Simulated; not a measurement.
# AlClF2: a trial structure relaxed

Where does this trial cell of AlClF2 go when cell and atoms are let free?

Method: DFT PBE, scalar-relativistic, plane waves, PAW.

### 1 The system as given

Symmetry: P6_3/mmc, No. 194, hexagonal system. Conventional cell: a = 4.263 Å, b = 4.263 Å, c = 8.249 Å, α = 90.00°, β = 90.00°, γ = 120.00°. Al (site symmetry -6m2) is surrounded by 3 Cl at 2.46 Å and 6 F at 2.82 Å. Around Cl (site symmetry -6m2) lie 3 Al at 2.46 Å. F (site symmetry 3m) is surrounded by 4 F at 2.73 to 2.83 Å and 4 Cl at 2.76 to 2.82 Å and 3 Al at 2.82 Å.

Coordinates:

```
CELL_PARAMETERS angstrom
4.26313 0.00000 0.00000
-2.13156 3.69198 0.00000
0.00000 0.00000 8.24942
ATOMIC_POSITIONS crystal
Al 0.00000 0.00000 0.75000
Al 0.00000 0.00000 0.25000
Cl 0.66667 0.33333 0.25000
Cl 0.33333 0.66667 0.75000
F 0.66667 0.33333 0.91574
F 0.33333 0.66667 0.41574
F 0.66667 0.33333 0.58426
F 0.33333 0.66667 0.08426
```

A structure generator made this guess: species swapped into a database cell of Li2CuP (P6_3/mmc, No. 194), with F on the Li sites, Al on the Cu sites and Cl on the P sites. Lengths come from tabulated atomic sizes and are only a guess.

### 2 A first look at the guess

The input, input.yaml:

```yaml
crystal:
  lattice:
    - [4.26312633, 0.0, 0.0]
    - [-2.13156317, 3.6919757, 0.0]
    - [0.0, 0.0, 8.24941636]
  atoms:
    - { symbol: Al, position: [0.0, 0.0, 0.75] }
    - { symbol: Al, position: [0.0, 0.0, 0.25] }
    - { symbol: Cl, position: [0.66666667, 0.33333333, 0.25] }
    - { symbol: Cl, position: [0.33333333, 0.66666667, 0.75] }
    - { symbol: F, position: [0.66666667, 0.33333333, 0.9157446] }
    - { symbol: F, position: [0.33333333, 0.66666667, 0.4157446] }
    - { symbol: F, position: [0.66666667, 0.33333333, 0.5842554] }
    - { symbol: F, position: [0.33333333, 0.66666667, 0.0842554] }
basis:
  ecutwfc: 420
kpoints:
  mp_grid: { grid: [6, 6, 2] }
hamiltonian:
  xc: pbe
scf:
  occupations: { method: gaussian, width: 0.1 }
  lower_state_search: "off"
output:
  forces: true
  stress: true
  eigenvalues: true
```

Command:

```console
$ dft run input.yaml --threads 1 --pin off --max-ram 2560MiB --backend cpu --events-out ev --progress --plain --runs-dir out
```

Standard output, shortened:

```text
Warning: RAYON_NUM_THREADS=1 ignored (pool sized by the plan → 1); use --threads N
[...]
Pseudopotentials: kind: paw
Pseudopotential: Al, paw, valence charge 3, recommended cutoff 420 eV (normal), Al.paw
Pseudopotential: Cl, paw, valence charge 7, recommended cutoff 420 eV (normal), Cl.paw
Pseudopotential: F, paw, valence charge 7, recommended cutoff 420 eV (normal), F.paw
Functional definition: PBE
[...]
Crystal: 8 atoms, lattice volume = 129.841 Å³
Basis set: ecut = 420 eV, 2565 PW (Γ), exchange–correlation on 60×60×120 points (8 copies of the dense FFT grid, shifted against one another)
Bands: 32, of which v1, the nominal top of the filled ones, is band 24 counted from 1 (23 counted from 0)
Symmetry: 24 space group operations
[...]
Entropy (-TS):   -0.013596 eV (-1.700 meV/atom)
Fermi energy:    2.925127 eV
[...]
--- Forces (eV/Å), atoms counted from 1 ---
  atom   1  Al    -0.00000000    -0.00000000     0.00000000
  atom   2  Al     0.00000000     0.00000000    -0.00000000
  atom   3  Cl     0.00000000     0.00000000    -0.00000000
  atom   4  Cl    -0.00000000    -0.00000000     0.00000000
  atom   5  F     -0.00000000     0.00000000    -1.03444332
  atom   6  F     -0.00000000     0.00000000    -1.03444332
  atom   7  F      0.00000000     0.00000000     1.03444332
  atom   8  F      0.00000000    -0.00000000     1.03444332
[...]
--- Stress (GPa, compression-positive) ---
      -19.468717      -0.000000       0.000000
       -0.000000     -19.468717       0.000000
        0.000000       0.000000       3.085848
  P = ⅓ Tr σ = -11.9505 GPa (-119.505 kbar)
--- Band table (eV; the first three rows and the last of 14) ---
[...]
```

It took 3 s on 1 thread of Arm Neoverse V2, shared host; peak memory 0.36 GiB.

Read-out: pressure -12.0 GPa, largest force 1.03 eV/Å, gap on this mesh none (metal). A guess like this is first relaxed loosely on the coarse mesh.

### 3 Spin check on a coarse mesh

The input, input.yaml:

```yaml
crystal:
  lattice:
    - [4.26312633, 0.0, 0.0]
    - [-2.13156317, 3.6919757, 0.0]
    - [0.0, 0.0, 8.24941636]
  atoms:
    - { symbol: Al, position: [0.0, 0.0, 0.75] }
    - { symbol: Al, position: [0.0, 0.0, 0.25] }
    - { symbol: Cl, position: [0.66666667, 0.33333333, 0.25] }
    - { symbol: Cl, position: [0.33333333, 0.66666667, 0.75] }
    - { symbol: F, position: [0.66666667, 0.33333333, 0.9157446], spin: 1.0 }
    - { symbol: F, position: [0.33333333, 0.66666667, 0.4157446], spin: 1.0 }
    - { symbol: F, position: [0.66666667, 0.33333333, 0.5842554], spin: 1.0 }
    - { symbol: F, position: [0.33333333, 0.66666667, 0.0842554], spin: 1.0 }
basis:
  ecutwfc: 420
kpoints:
  mp_grid: { grid: [6, 6, 2] }
hamiltonian:
  xc: pbe
scf:
  occupations: { method: gaussian, width: 0.1 }
  lower_state_search: "off"
output:
  forces: true
  stress: true
  eigenvalues: true
  populations: true
magnetization:
  spin_polarized: true
```

Command:

```console
$ dft run input.yaml --threads 1 --pin off --max-ram 2560MiB --backend cpu --events-out ev --progress --plain --runs-dir out
```

Standard output, shortened:

```text
[...]
SCF converged after 17 iterations
Magnetization: 0.0000 μB (24.0000 up, 24.0000 down)
Absolute magnetization: 0.0000 μB (∫|ρ↑−ρ↓|, with the PAW one-centre terms)
Spin contamination: 0.0000 ħ² per cell (⟨S²⟩ above its minimum at these occupations)
[...]
Free energy (F): -6464.194100 eV
[...]
E sigma→0 (E₀):  -6464.187302 eV
Entropy (-TS):   -0.013596 eV (-1.699 meV/atom)
Fermi energy:    2.925139 eV
[...]
  P = ⅓ Tr σ = -11.9504 GPa (-119.504 kbar)
--- Band table (eV; the first three rows and the last of 28) ---
[...]
--- Löwdin populations: 8 sites ---
  site symbol       q [e]    m [muB]
     0     Al      1.9498    -0.0000
     1     Al      1.9498    -0.0000
     2     Cl      6.8407     0.0000
     3     Cl      6.8407     0.0000
     4      F      7.5225     0.0000
     5      F      7.5225     0.0000
     6      F      7.5225     0.0000
     7      F      7.5225     0.0000
  spilling = 0.006851 (of n_electrons = 48.000000)
```

Run time: 12 s. Hardware: 1 thread of Arm Neoverse V2, shared host; peak memory 0.41 GiB.

Site by site:

| atom | Löwdin electrons |
| --- | --- |
| Al1 | 1.95 |
| Al2 | 1.95 |
| Cl3 | 6.84 |
| Cl4 | 6.84 |
| F5 | 7.52 |
| F6 | 7.52 |
| F7 | 7.52 |
| F8 | 7.52 |

The Löwdin counts miss 0.33 of the 48 electrons, which the atomic orbitals do not span, so they are no charges.

The same cell is solved with trial moments on F. The largest site moment that stays is 0.00 μB and the cell's total 0.00 μB. The workflow keeps spin only above 0.25 μB on a site, so the next run goes without spin.

(Continued in part 2 of 3.)
